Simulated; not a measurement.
# YPdF: from a guess to a relaxed structure, part 2 of 3

The task: take a trial cell of YPdF to zero force and stress.

DFT PBE, scalar-relativistic, plane waves, PAW. The steps go on from the part before.

**4. A loose first relaxation**

The input, input.yaml:

```yaml
crystal:
  lattice:
    - [3.57715397, 0.0, 0.0]
    - [0.0, 2.70407215, 2.53643923]
    - [0.0, -2.70407215, 2.53643923]
  atoms:
    - { symbol: "Y", position: [0.0, 0.97146192, 0.97146192] }
    - { symbol: Pd, position: [0.0, 0.49168862, 0.49168862] }
    - { symbol: F, position: [0.5, 0.53684946, 0.53684946] }
basis:
  ecutwfc: 420
kpoints:
  mp_grid: { grid: [6, 6, 6] }
hamiltonian:
  xc: pbe
scf:
  occupations: { method: gaussian, width: 0.1 }
  lower_state_search: "off"
output:
  forces: true
  stress: true
  eigenvalues: true
relax:
  adjacent_minimum: "off"
  f_tol: 0.04
  max_steps: 70
  cell: { stress_tol: 0.4 }
```

Run with:

```sh
> dft run input.yaml --threads 1 --pin off --max-ram 2560MiB --backend cpu --events-out ev --progress --plain --runs-dir out
```

What it wrote:

```text
Warning: RAYON_NUM_THREADS=1 ignored (pool sized by the plan → 1); use --threads N
Engine: dft, x86_64-unknown-linux-gnu
Pseudopotentials: kind: paw
Pseudopotential: Y, paw, valence charge 11, recommended cutoff 420 eV (normal), Y.paw
Pseudopotential: Pd, paw, valence charge 18, recommended cutoff 420 eV (normal), Pd.paw
Pseudopotential: F, paw, valence charge 7, recommended cutoff 420 eV (normal), F.paw
Functional definition: PBE
  parameter kappa = 0.804
  parameter beta = 0.06672455060314922
  exchange = pbe_x(kappa = kappa, mu = beta*pi^2/3)
  correlation = pbe_c(beta = beta)
Crystal: 3 atoms, lattice volume = 49.069 Å³
Basis set: ecut = 420 eV, 959 PW (Γ), exchange–correlation on 48×50×50 points (8 copies of the dense FFT grid, shifted against one another)
Bands: 22, of which v1, the nominal top of the filled ones, is band 18 counted from 1 (17 counted from 0)
Symmetry: 4 space group operations
Space group: Amm2 (ITA 38), of the structure as read, at distance tolerance 3.7e-5 Å
k-points: 52 of 216 (time reversal used)
Non-local potential: Y, projectors of the file, l = 0: 3, l = 1: 2, l = 2: 2, l = 3: 1
Non-local potential: Pd, projectors of the file, l = 0: 2, l = 1: 2, l = 2: 2, l = 3: 1
Non-local potential: F, projectors of the file, l = 0: 2, l = 1: 2, l = 2: 1
PAW form: soft (Blöchl's): semilocal exchange-correlation on the pseudo side does not see the compensation charge
PAW one-centre angular grid: Y, 590 points (default); XC on 64 Gauss nodes
PAW one-centre angular grid: Pd, 590 points (default); XC on 64 Gauss nodes
PAW one-centre angular grid: F, 110 points (default); XC on 64 Gauss nodes
Initial density: superposition of atomic densities (neutral atoms: chi_scale 0, normalization atom), corrected by the library's trained network
Initial wavefunctions: pseudopotential atomic-orbital guess
Functional: x = pbe(κ = 0.804, μ = 0.2195149727645171), c = pbe(β = 0.06672455060314922)
SCF iter   1: F=—  HF=-11626.675558 eV  |F-HF|=—  |Δ(HF+E_count)|=         —  Δρ=1.16e-2  dr2=3.72e-2  ethr=1.77e-3  ⟨swp⟩=5.3  Hψ=4747  notcnv=0
preconditioner: auto → Kerker (q_TF=auto, 2.591 Å⁻¹)  [metal: Δε(μ)=0.034 eV  Ē_g=11.876 eV  σ=0.100 eV  W_gap=0.19  n_scr=18 (ndim 8)  ℏωp=26.0 eV  f_vac=0.000  D(μ)=2.19/eV (n_scr^D=18)]
SCF iter   2: F=—  HF=-11626.671216 eV  |F-HF|=—  |Δ(HF+E_count)|=   4.34e-3  Δρ=6.03e-3  dr2=8.92e-3  ethr=1.03e-4  ⟨swp⟩=1.1  Hψ=1577  notcnv=0  defer=1
SCF iter   3: F=—  HF=-11626.671530 eV  |F-HF|=—  |Δ(HF+E_count)|=   3.14e-4  Δρ=2.31e-3  dr2=3.07e-3  ethr=2.48e-5  ⟨swp⟩=2.5  Hψ=1896  notcnv=0  defer=1
SCF iter   4: F=—  HF=-11626.671654 eV  |F-HF|=—  |Δ(HF+E_count)|=   1.24e-4  Δρ=8.87e-4  dr2=4.36e-4  ethr=8.53e-6  ⟨swp⟩=2.0  Hψ=1445  notcnv=0  defer=1
SCF iter   5: F=—  HF=-11626.671734 eV  |F-HF|=—  |Δ(HF+E_count)|=   7.94e-5  Δρ=4.20e-4  dr2=5.98e-5  ethr=1.21e-6  ⟨swp⟩=2.5  Hψ=1696  notcnv=0  defer=1
SCF iter   6: F=—  HF=-11626.672238 eV  |F-HF|=—  |Δ(HF+E_count)|=   5.05e-4  Δρ=1.57e-4  dr2=1.23e-5  ethr=1.66e-7  ⟨swp⟩=2.0  Hψ=1804  notcnv=0  defer=1
SCF iter   7: F=—  HF=-11626.672238 eV  |F-HF|=—  |Δ(HF+E_count)|=   1.59e-7  Δρ=4.26e-5  dr2=1.23e-6  ethr=3.43e-8  ⟨swp⟩=2.1  Hψ=1537  notcnv=0  defer=1
SCF iter   8: F=-11626.672238 eV  HF=-11626.672238 eV  |F-HF|=1.34e-8  |Δ(HF+E_count)|=   4.56e-9  Δρ=9.77e-6  dr2=6.33e-8  ethr=2.78e-10  ⟨swp⟩=3.5  Hψ=4518  notcnv=0
SCF 1 converged in 8 iterations: F = -11626.672238 eV  dr2 = 6.33e-8
relax step   1: F+E_penalty+E_count = -11626.67223817 eV  Δ(F+E_penalty+E_count) = +0.000e0 eV  max|allowed force component| = 3.060e0 eV/Å  Δτ_max = 0.0000 Å  P = +48.188 GPa  Ω = 49.069 Å³  (8 SCF iters, dr2 threshold 1.00e-7 eV, accepted)
Crystal: 3 atoms, lattice volume = 54.700 Å³
Basis set: ecut = 420 eV, 1073 PW (Γ), exchange–correlation on 48×50×50 points (8 copies of the dense FFT grid, shifted against one another)
Initial density: handed on by an earlier stage of this run
Initial wavefunctions: those handed on with the density
SCF iter   1: F=—  HF=-11628.439112 eV  |F-HF|=—  |Δ(HF+E_count)|=         —  Δρ=3.31e-2  dr2=1.24e0  ethr=3.10e-3  ⟨swp⟩=4.7  Hψ=4581  notcnv=0
preconditioner: auto → Kerker (q_TF=auto, 2.545 Å⁻¹)  [metal: Δε(μ)=0.017 eV  Ē_g=11.616 eV  σ=0.100 eV  W_gap=0.09  n_scr=18 (ndim 8)  ℏωp=24.6 eV  f_vac=0.000  D(μ)=2.51/eV (n_scr^D=22)]
SCF iter   2: F=—  HF=-11628.235418 eV  |F-HF|=—  |Δ(HF+E_count)|=   2.04e-1  Δρ=1.47e-2  dr2=1.34e-1  ethr=3.10e-3  ⟨swp⟩=2.0  Hψ=1732  notcnv=0  defer=5
SCF iter   3: F=—  HF=-11628.204167 eV  |F-HF|=—  |Δ(HF+E_count)|=   3.13e-2  Δρ=7.20e-3  dr2=5.93e-2  ethr=3.72e-4  ⟨swp⟩=2.7  Hψ=1952  notcnv=0  defer=5
SCF iter   4: F=—  HF=-11628.185953 eV  |F-HF|=—  |Δ(HF+E_count)|=   1.82e-2  Δρ=2.29e-3  dr2=3.35e-3  ethr=1.65e-4  ⟨swp⟩=2.4  Hψ=1711  notcnv=0  defer=5
SCF iter   5: F=—  HF=-11628.185628 eV  |F-HF|=—  |Δ(HF+E_count)|=   3.24e-4  Δρ=1.44e-3  dr2=6.76e-4  ethr=9.30e-6  ⟨swp⟩=2.2  Hψ=1937  notcnv=0  defer=5
SCF iter   6: F=—  HF=-11628.185620 eV  |F-HF|=—  |Δ(HF+E_count)|=   8.12e-6  Δρ=3.53e-4  dr2=4.75e-5  ethr=1.88e-6  ⟨swp⟩=2.0  Hψ=1828  notcnv=0  defer=5
SCF iter   7: F=—  HF=-11628.185952 eV  |F-HF|=—  |Δ(HF+E_count)|=   3.32e-4  Δρ=7.71e-5  dr2=2.38e-6  ethr=1.32e-7  ⟨swp⟩=2.0  Hψ=1813  notcnv=0  defer=5
SCF iter   8: F=-11628.185954 eV  HF=-11628.185954 eV  |F-HF|=7.51e-8  |Δ(HF+E_count)|=   1.66e-6  Δρ=1.77e-5  dr2=2.16e-7  ethr=8.33e-10  ⟨swp⟩=6.2  Hψ=4969  notcnv=0
SCF 2 converged in 8 iterations: F = -11628.185954 eV  dr2 = 2.16e-7
relax step   2: F+E_penalty+E_count = -11628.18595413 eV  Δ(F+E_penalty+E_count) = -1.514e0 eV  max|allowed force component| = 1.720e0 eV/Å  Δτ_max = 0.0345 Å  P = +24.293 GPa  Ω = 54.700 Å³  energy of the carried Pulay correction = -8.912e-3 eV  (8 SCF iters, dr2 threshold 3.00e-7 eV, accepted)
Crystal: 3 atoms, lattice volume = 60.346 Å³
Basis set: ecut = 420 eV, 1193 PW (Γ), exchange–correlation on 48×50×50 points (8 copies of the dense FFT grid, shifted against one another)
SCF iter   1: F=—  HF=-11629.427095 eV  |F-HF|=—  |Δ(HF+E_count)|=         —  Δρ=4.08e-2  dr2=1.79e0  ethr=3.10e-3  ⟨swp⟩=4.7  Hψ=4556  notcnv=0
preconditioner: auto → Kerker (q_TF=auto, 2.503 Å⁻¹)  [metal: Δε(μ)=0.048 eV  Ē_g=11.105 eV  σ=0.100 eV  W_gap=0.26  n_scr=18 (ndim 8)  ℏωp=23.4 eV  f_vac=0.000  D(μ)=0.96/eV (n_scr^D=6)]
SCF iter   2: F=—  HF=-11629.127357 eV  |F-HF|=—  |Δ(HF+E_count)|=   3.00e-1  Δρ=1.82e-2  dr2=2.08e-1  ethr=3.10e-3  ⟨swp⟩=2.0  Hψ=1757  notcnv=0  defer=3
SCF iter   3: F=—  HF=-11629.077163 eV  |F-HF|=—  |Δ(HF+E_count)|=   5.02e-2  Δρ=8.46e-3  dr2=7.39e-2  ethr=5.77e-4  ⟨swp⟩=2.8  Hψ=2029  notcnv=0  defer=3
SCF iter   4: F=—  HF=-11629.054435 eV  |F-HF|=—  |Δ(HF+E_count)|=   2.27e-2  Δρ=2.56e-3  dr2=4.23e-3  ethr=2.05e-4  ⟨swp⟩=2.0  Hψ=1721  notcnv=0  defer=3
SCF iter   5: F=—  HF=-11629.053986 eV  |F-HF|=—  |Δ(HF+E_count)|=   4.49e-4  Δρ=8.71e-4  dr2=6.16e-4  ethr=1.18e-5  ⟨swp⟩=2.7  Hψ=2201  notcnv=0  defer=3
SCF iter   6: F=—  HF=-11629.053963 eV  |F-HF|=—  |Δ(HF+E_count)|=   2.27e-5  Δρ=3.38e-4  dr2=5.29e-5  ethr=1.71e-6  ⟨swp⟩=2.0  Hψ=1631  notcnv=0  defer=3
SCF iter   7: F=—  HF=-11629.054676 eV  |F-HF|=—  |Δ(HF+E_count)|=   7.13e-4  Δρ=8.76e-5  dr2=6.77e-6  ethr=1.47e-7  ⟨swp⟩=2.0  Hψ=1819  notcnv=0  defer=3
SCF iter   8: F=—  HF=-11629.054678 eV  |F-HF|=—  |Δ(HF+E_count)|=   1.68e-6  Δρ=2.88e-5  dr2=6.82e-7  ethr=1.88e-8  ⟨swp⟩=2.0  Hψ=1478  notcnv=0  defer=3
SCF iter   9: F=-11629.054678 eV  HF=-11629.054678 eV  |F-HF|=2.38e-8  |Δ(HF+E_count)|=   2.15e-7  Δρ=7.47e-6  dr2=4.34e-8  ethr=8.33e-10  ⟨swp⟩=4.7  Hψ=3927  notcnv=0
SCF 3 converged in 9 iterations: F = -11629.054678 eV  dr2 = 4.34e-8
relax step   3: F+E_penalty+E_count = -11629.05467814 eV  Δ(F+E_penalty+E_count) = -8.687e-1 eV  max|allowed force component| = 1.290e0 eV/Å  Δτ_max = 0.0846 Å  P = +8.896 GPa  Ω = 60.346 Å³  energy of the carried Pulay correction = -1.693e-2 eV  (9 SCF iters, dr2 threshold 3.00e-7 eV, accepted)
[... from here on, the SCF cycles and remarks between the steps are left out ...]
relax step   4: F+E_penalty+E_count = -11629.67909008 eV  Δ(F+E_penalty+E_count) = -6.244e-1 eV  max|allowed force component| = 1.717e0 eV/Å  Δτ_max = 0.1944 Å  P = -1.358 GPa  Ω = 64.584 Å³  energy of the carried Pulay correction = -2.244e-2 eV  (9 SCF iters, dr2 threshold 3.00e-7 eV, accepted)
relax step   5: F+E_penalty+E_count = -11630.26673967 eV  Δ(F+E_penalty+E_count) = -5.876e-1 eV  max|allowed force component| = 2.082e0 eV/Å  Δτ_max = 0.1905 Å  P = -5.341 GPa  Ω = 66.092 Å³  energy of the carried Pulay correction = -2.430e-2 eV  (9 SCF iters, dr2 threshold 3.00e-7 eV, accepted)
relax step   6: F+E_penalty+E_count = -11630.89042511 eV  Δ(F+E_penalty+E_count) = -6.237e-1 eV  max|allowed force component| = 2.030e0 eV/Å  Δτ_max = 0.1950 Å  P = -7.329 GPa  Ω = 67.106 Å³  energy of the carried Pulay correction = -2.553e-2 eV  (8 SCF iters, dr2 threshold 3.00e-7 eV, accepted)
relax step   7: F+E_penalty+E_count = -11631.52886214 eV  Δ(F+E_penalty+E_count) = -6.384e-1 eV  max|allowed force component| = 1.597e0 eV/Å  Δτ_max = 0.1979 Å  P = -5.759 GPa  Ω = 66.534 Å³  energy of the carried Pulay correction = -2.484e-2 eV  (8 SCF iters, dr2 threshold 3.00e-7 eV, accepted)
relax step   8: F+E_penalty+E_count = -11631.94828637 eV  Δ(F+E_penalty+E_count) = -4.194e-1 eV  max|allowed force component| = 6.661e-1 eV/Å  Δτ_max = 0.1951 Å  P = -1.834 GPa  Ω = 65.526 Å³  energy of the carried Pulay correction = -2.361e-2 eV  (8 SCF iters, dr2 threshold 3.00e-7 eV, accepted)
relax step   9: F+E_penalty+E_count = -11632.04108845 eV  Δ(F+E_penalty+E_count) = -9.280e-2 eV  max|allowed force component| = 3.989e-2 eV/Å  Δτ_max = 0.2000 Å  P = -0.376 GPa  Ω = 66.324 Å³  energy of the carried Pulay correction = -2.458e-2 eV  (8 SCF iters, dr2 threshold 3.00e-7 eV, accepted)
relax step  10: F+E_penalty+E_count = -11632.04218985 eV  Δ(F+E_penalty+E_count) = -1.101e-3 eV  max|allowed force component| = 2.165e-2 eV/Å  Δτ_max = 0.0532 Å  P = -0.370 GPa  Ω = 66.598 Å³  energy of the carried Pulay correction = -2.491e-2 eV  (7 SCF iters, dr2 threshold 3.00e-7 eV, accepted)
relax step  11: F+E_penalty+E_count = -11632.04325625 eV  Δ(F+E_penalty+E_count) = -1.066e-3 eV  max|allowed force component| = 6.620e-3 eV/Å  Δτ_max = 0.0106 Å  P = +0.288 GPa  Ω = 66.060 Å³  energy of the carried Pulay correction = -2.426e-2 eV  (6 SCF iters, dr2 threshold 3.00e-7 eV, accepted)
relax step  12: F+E_penalty+E_count = -11632.23194325 eV  Δ(F+E_penalty+E_count) = -1.887e-1 eV  max|allowed force component| = 1.026e-2 eV/Å  Δτ_max = 0.0000 Å  P = +4.250 GPa  Ω = 66.060 Å³  stress off target by 6.47e0 GPa  SCF on the basis re-selected at this cell (its energy is not comparable with the rows above)  (7 SCF iters)
relax step  13: F+E_penalty+E_count = -11632.29679802 eV  Δ(F+E_penalty+E_count) = -6.485e-2 eV  max|allowed force component| = 1.541e-2 eV/Å  Δτ_max = 0.1375 Å  P = +1.708 GPa  Ω = 69.016 Å³  energy of the carried Pulay correction = -4.152e-3 eV  (8 SCF iters, dr2 threshold 3.00e-7 eV, accepted)
relax step  14: F+E_penalty+E_count = -11632.30509182 eV  Δ(F+E_penalty+E_count) = -8.294e-3 eV  max|allowed force component| = 4.131e-3 eV/Å  Δτ_max = 0.0492 Å  P = -0.157 GPa  Ω = 70.827 Å³  energy of the carried Pulay correction = -7.618e-3 eV  (8 SCF iters, dr2 threshold 3.00e-7 eV, accepted)
relax step  15: F+E_penalty+E_count = -11632.30586377 eV  Δ(F+E_penalty+E_count) = -7.719e-4 eV  max|allowed force component| = 4.604e-4 eV/Å  Δτ_max = 0.0016 Å  P = +0.042 GPa  Ω = 70.708 Å³  energy of the carried Pulay correction = -7.385e-3 eV  (4 SCF iters, dr2 threshold 3.00e-7 eV, accepted)
Basis set: ecut = 420 eV, 1375 PW (Γ), exchange–correlation on 60×60×60 points (8 copies of the dense FFT grid, shifted against one another)
iter 1 solved again at ethr=1.85e-7 eV; its pass at ethr=3.10e-3 eV (dr2=6.66e-5 eV) is discarded
SCF iter   1: F=—  HF=-11632.313723 eV  |F-HF|=—  |Δ(HF+E_count)|=         —  Δρ=5.67e-4  dr2=3.24e-5  ethr=1.85e-7  ⟨swp⟩=3.0  Hψ=7728  notcnv=0
SCF iter   2: F=—  HF=-11632.314142 eV  |F-HF|=—  |Δ(HF+E_count)|=   4.20e-4  Δρ=3.85e-4  dr2=5.80e-5  ethr=9.00e-8  ⟨swp⟩=2.0  Hψ=1789  notcnv=0
SCF iter   3: F=—  HF=-11632.314126 eV  |F-HF|=—  |Δ(HF+E_count)|=   1.61e-5  Δρ=1.11e-4  dr2=5.65e-6  ethr=9.00e-8  ⟨swp⟩=2.0  Hψ=1627  notcnv=0
SCF iter   4: F=—  HF=-11632.314127 eV  |F-HF|=—  |Δ(HF+E_count)|=   1.36e-6  Δρ=1.87e-5  dr2=1.57e-7  ethr=1.57e-8  ⟨swp⟩=2.0  Hψ=1473  notcnv=0
SCF iter   5: F=—  HF=-11632.314127 eV  |F-HF|=—  |Δ(HF+E_count)|=   3.41e-7  Δρ=2.26e-6  dr2=2.74e-9  ethr=4.36e-10  ⟨swp⟩=2.0  Hψ=1528  notcnv=0
SCF iter   6: F=-11632.314127 eV  HF=-11632.314127 eV  |F-HF|=5.95e-10  |Δ(HF+E_count)|=  2.60e-10  Δρ=8.95e-7  dr2=7.28e-10  ethr=5.33e-12  ⟨swp⟩=4.1  Hψ=3728  notcnv=0
SCF 16 converged in 6 iterations: F = -11632.314127 eV  dr2 = 7.28e-10
relax step  16: F+E_penalty+E_count = -11632.31412715 eV  Δ(F+E_penalty+E_count) = -8.263e-3 eV  max|allowed force component| = 5.824e-4 eV/Å  Δτ_max = 0.0000 Å  P = +0.086 GPa  Ω = 70.708 Å³  stress off target by 1.26e-1 GPa  SCF on the basis re-selected at this cell (its energy is not comparable with the rows above)  (6 SCF iters)
basis re-selected at this cell: Δ(F+E_penalty+E_count) = -8.263e-3 eV, ΔP = +0.043 GPa vs the last step (what re-selecting the basis moved, of the pressure what is left beyond the Pulay correction that the steps carried, after the strain that the cell walked since its last selection, with what the two solves' SCF thresholds leave and, on support functions, any second-order correction that the steps lacked; it is no measure of the basis error at this ecutwfc). The dense FFT grid was sized anew with the basis: this SCF ran on 30×30×30 points, the steps before it on 30×27×27, so part of this shift can come from that change (see relax.cell in the input reference). This SCF's stress stands 1.26e-1 GPa from its target on what of the cell is left free (relax.cell.stress_tol is 4.00e-1 GPa) and its largest allowed force component is 5.82e-4 eV/Å (relax.f_tol is 4.00e-2 eV/Å): within both
SCF converged after 6 iterations
Free energy (F): -11632.314127 eV
Harris-Foulkes:  -11632.314127 eV  (|F-HF|=5.95e-10)
Internal energy: -11632.306897 eV  (E = F + TS)
E sigma→0 (E₀):  -11632.310512 eV
Entropy (-TS):   -0.007230 eV (-2.410 meV/atom)
Fermi energy:    7.923276 eV
--- Per-component energies (eV) ---
  E_band       = -504.435064
  E_kinetic    = 1029.382943
  E_local      = -4279.795762  (includes V_loc(G=0)·N_el)
  E_nonlocal   = 340.768220
  E_hartree    = 1685.189048
  E_xc         = -421.720415
  E_vxc        = -512.539362  (∫ρ·V_xc dr)
  E_paw        = -6778.009172  (= ΣΔE_a)
  E_vpaw       = -452.633197  (= ΣTr[D̂ρ^β])
  E_aug_tail   = 0.002261  (compensation charges beyond the density's cutoff)
  E_ewald      = -3208.124021
  E_smearing   = -0.007230  (= −TS)
  E_closure    = 0.000000  (closes the sum)
  Σ components = -11632.314127   (vs F -11632.314127, Δ=0.00e0)
--- Forces (eV/Å), atoms counted from 1 ---
  atom   1  Y      0.00000000     0.00000000     0.00058135
  atom   2  Pd     0.00000000    -0.00000000    -0.00047747
  atom   3  F     -0.00000000     0.00000000    -0.00010705
  max |Σ_I F_I| component: 3.17e-6 eV/Å
--- Stress (GPa, compression-positive) ---
        0.126356       0.000000      -0.000000
        0.000000       0.036614      -0.000000
       -0.000000      -0.000000       0.093797
  P = ⅓ Tr σ = 0.0856 GPa (0.856 kbar)
--- Band table (eV; the first three rows and the last of 52) ---
  k-point 0: bands = ["-75.5797", "-41.4895", "-41.4882", "-41.0781", "-34.7209", "-16.2323", "-14.8573", "-14.6889", "-14.6885", "2.6457", "2.7401", "2.7403", "4.1291", "4.5463", "4.8971", "6.2025", "6.2058", "6.2861", "10.8670", "11.7686", "11.7708", "13.2322"]
  k-point 1: bands = ["-75.5797", "-41.4901", "-41.4884", "-41.0781", "-34.7188", "-16.2307", "-14.8558", "-14.7175", "-14.6924", "2.6451", "2.6478", "2.7446", "4.5382", "4.7613", "5.0760", "6.1886", "6.2350", "6.3537", "10.4687", "11.0015", "11.6953", "11.8754"]
  k-point 2: bands = ["-75.5797", "-41.4916", "-41.4884", "-41.0780", "-34.7145", "-16.2274", "-14.8526", "-14.7743", "-14.6998", "2.4969", "2.6522", "2.7534", "5.2357", "5.5129", "5.5785", "6.1612", "6.2985", "6.5334", "9.1665", "10.1849", "10.3047", "11.5457"]
  k-point 51: bands = ["-75.5796", "-41.4914", "-41.4901", "-41.0784", "-34.7033", "-17.3910", "-14.7597", "-14.7595", "-13.0919", "0.8100", "2.1556", "2.1557", "5.1245", "5.7392", "6.0090", "6.0104", "6.1320", "7.9031", "10.7580", "10.7659", "11.9614", "11.9648"]
--- Relaxed structure (14 steps of the walk, 14 accepted, 2 SCFs on fresh bases) ---
  F+E_penalty+E_count = -11632.31412715 eV   max|allowed force component| = 5.824e-4 eV/Å   (the final SCF, on the basis selected at the relaxed cell)
  cell:  # Å, volume = 70.7078 Å³
    - [4.319007479170893, 2.9167980576214223e-33, 1.9952010256639755e-16]
    - [1.414729753226234e-16, 2.8621839530809923, 2.859932779784705]
    - [1.414729753226234e-16, -2.8621839530809923, 2.859932779784705]
  atoms:
    - { symbol: Y, position: [-3.263216900583389e-17, 0.8332875067176168, 0.8332875067176168] }
    - { symbol: Pd, position: [-3.739828092937051e-17, 0.3333330560697666, 0.3333330560697666] }
    - { symbol: F, position: [0.5000000000000001, 0.8333794372126165, 0.8333794372126165] }
```

Wall time 4.5 min (1 thread of Intel Xeon at 2.50GHz (Skylake/Cascade Lake), shared host); peak memory 0.45 GiB.

Relaxation path:

| step | E - E(step 1) (eV/cell) | largest force component (eV/Å) | pressure (GPa) | volume (Å³) |
| --- | --- | --- | --- | --- |
| 1 | 0.0000 | 3.0600 | 48.19 | 49.07 |
| 2 | -1.5137 | 1.7204 | 24.29 | 54.70 |
| 3 | -2.3824 | 1.2898 | 8.90 | 60.35 |
| 4 | -3.0069 | 1.7169 | -1.36 | 64.58 |
| 5 | -3.5945 | 2.0821 | -5.34 | 66.09 |
| 6 | -4.2182 | 2.0302 | -7.33 | 67.11 |
| 7 | -4.8566 | 1.5968 | -5.76 | 66.53 |
| 8 | -5.2760 | 0.6661 | -1.83 | 65.53 |
| 9 | -5.3689 | 0.0399 | -0.38 | 66.32 |
| 10 | -5.3700 | 0.0216 | -0.37 | 66.60 |
| 11 | -5.3710 | 0.0066 | 0.29 | 66.06 |
| 12 | -5.5597 | 0.0103 | 4.25 | 66.06 |
| 13 | -5.6246 | 0.0154 | 1.71 | 69.02 |
| 14 | -5.6329 | 0.0041 | -0.16 | 70.83 |
| 15 | -5.6336 | 0.0005 | 0.04 | 70.71 |
| 16 | -5.6419 | 0.0006 | 0.09 | 70.71 |

Step 1 is the start. Steps 12, 16 each repeat the geometry before them on a plane-wave basis chosen anew, so the energy can jump there without any move.

Lengths and angles in the start's conventional setting:

|  | before | after | change |
| --- | --- | --- | --- |
| a (Å) | 3.577 | 4.319 | +20.7 % |
| b (Å) | 5.408 | 5.724 | +5.8 % |
| c (Å) | 5.073 | 5.720 | +12.8 % |
| volume (Å³/atom) | 16.36 | 23.57 | +44.1 % |
| shortest distance (Å) | 1.803 | 2.160 | +19.8 % |
| space group (0.01 Å) | Amm2 | P4/mmm | changed |

Forces and stress were held to the start's 4 operations: a distortion of lower symmetry was not tested.

(Continued in part 3 of 3.)
